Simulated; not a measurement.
# An interface of BePd on AlNi, part 4 of 4

This session takes AlNi and sets out to strain BePd to the base's plane, then build the interface, and read its line-up and energy.

DFT PBE, scalar-relativistic, plane waves, PAW. Earlier steps stand in the parts before.

### Step 11. Changed: basis.precision f64, chi_scale 0.3, eigensolver.kind davidson

input.yaml reads:

```yaml
crystal:
  lattice:
    - [2.8930835341, 0.0, 0.0]
    - [0.0, 4.0914373653, -0.0022260972]
    - [0.0, 20.4414017659, 20.0815782978]
  atoms:
    - { symbol: Al, position: [0.0, 0.3588855361, 0.0283877734] }
    - { symbol: Ni, position: [0.5, 0.895135109, 0.0211881946] }
    - { symbol: Al, position: [0.0, 0.3692686962, 0.1262252461] }
    - { symbol: Ni, position: [0.5, 0.8524891678, 0.1295608704] }
    - { symbol: Al, position: [0.0, 0.3522035189, 0.2296143544] }
    - { symbol: Ni, position: [0.5, 0.8522035189, 0.2296143544] }
    - { symbol: Al, position: [0.0, 0.3351383416, 0.3330034628] }
    - { symbol: Ni, position: [0.5, 0.85191787, 0.3296678385] }
    - { symbol: Al, position: [0.0, 0.3455215017, 0.4308409355] }
    - { symbol: Ni, position: [0.5, 0.8092719288, 0.4380405142] }
    - { symbol: Be, position: [0.0, 0.3522240155, 0.5294399271] }
    - { symbol: Pd, position: [0.5, 0.8148746787, 0.5368853199] }
    - { symbol: Be, position: [0.0, 0.3350669921, 0.6329479052] }
    - { symbol: Pd, position: [0.5, 0.837755069, 0.6324217493] }
    - { symbol: Be, position: [0.0, 0.3522035189, 0.7296143544] }
    - { symbol: Pd, position: [0.5, 0.8522035189, 0.7296143544] }
    - { symbol: Be, position: [0.0, 0.3693400457, 0.8262808037] }
    - { symbol: Pd, position: [0.5, 0.8666519688, 0.8268069596] }
    - { symbol: Be, position: [0.0, 0.3521830223, 0.9297887818] }
    - { symbol: Pd, position: [0.5, 0.8895323591, 0.922343389] }
basis:
  ecutwfc: 420
  precision: f64
kpoints:
  mp_grid: { grid: [12, 9, 2] }
hamiltonian:
  xc: pbe
scf:
  occupations: { method: gaussian, width: 0.1 }
  initial_density: { chi_scale: 0.3 }
  eigensolver: { kind: davidson }
output:
  forces: true
  eigenvalues: true
  stress: true
```

Launch:

```bash
$ dft run input.yaml --threads 4 --pin off --max-ram 10240MiB --backend cpu --events-out ev --progress --plain --runs-dir out
```

The log of the run, cut to the lines that bear on the results:

```text
Warning: RAYON_NUM_THREADS=4 ignored (pool sized by the plan → 4); use --threads N
[...]
Pseudopotentials: kind: paw
Pseudopotential: Al, paw, valence charge 3, recommended cutoff 420 eV (normal), Al.paw
Pseudopotential: Ni, paw, valence charge 18, recommended cutoff 420 eV (normal), Ni.paw
Pseudopotential: Be, paw, valence charge 2, recommended cutoff 420 eV (normal), Be.paw
[...]
  atom   5  Al     0.00000000     0.00000000     0.00000000
  atom   6  Ni     0.00000000     0.00000000     0.00000000
  atom   7  Al     0.00000000     0.00010912     0.00417559
  atom   8  Ni     0.00000000     0.00016691    -0.00321325
[...]
--- Stress (GPa, compression-positive) ---
       -2.745315       0.000000       0.000000
        0.000000      -3.299826       0.000466
        0.000000       0.000466      -0.028429
  P = ⅓ Tr σ = -2.0245 GPa (-20.245 kbar)
--- Band table (eV; the first three rows and the last of 70) ---
[...]
```

Wall time 41 s (4 threads of AMD EPYC 9R45 (Zen 5), shared host); peak memory 1.7 GiB.

```csv
run,ending,energy change,pressure (GPa),gap (eV),force (eV/Å),cycles,time
step 10,converged,0,-2.0,0.00,0.00,-,74 s
variant,converged,0.0 meV/atom,-2.0,0.00,0.00,21,41 s
```

Same state: the changed arithmetic precision, start and solver leaves the energy within 0.5 meV/atom.

The plane's vectors are held, so a pressure remains.

### Step 12. Line-up and energies

```csv
quantity,value
distance across the interface (one of the two),1.84 Å
slope of the mean potential in base and film,"0.000, 0.000 eV/Å"
"excess energy, both interfaces",0.18 J/m²
```

### Step 13. Summary of results

The summary covers parts 1 to 4.

| quantity | value |
| --- | --- |
| strain of the film in the plane (xx, yy) | +2.3 %, +2.3 % |
| strain energy of the film | 8 meV/atom |
| excess energy, both interfaces | 0.18 J/m² |

**Reading.** Against the base's bulk and the strained film's bulk the cell costs 0.18 J/m² for its two interfaces. The final runs have no spin polarisation, so a magnetic state may lie lower.
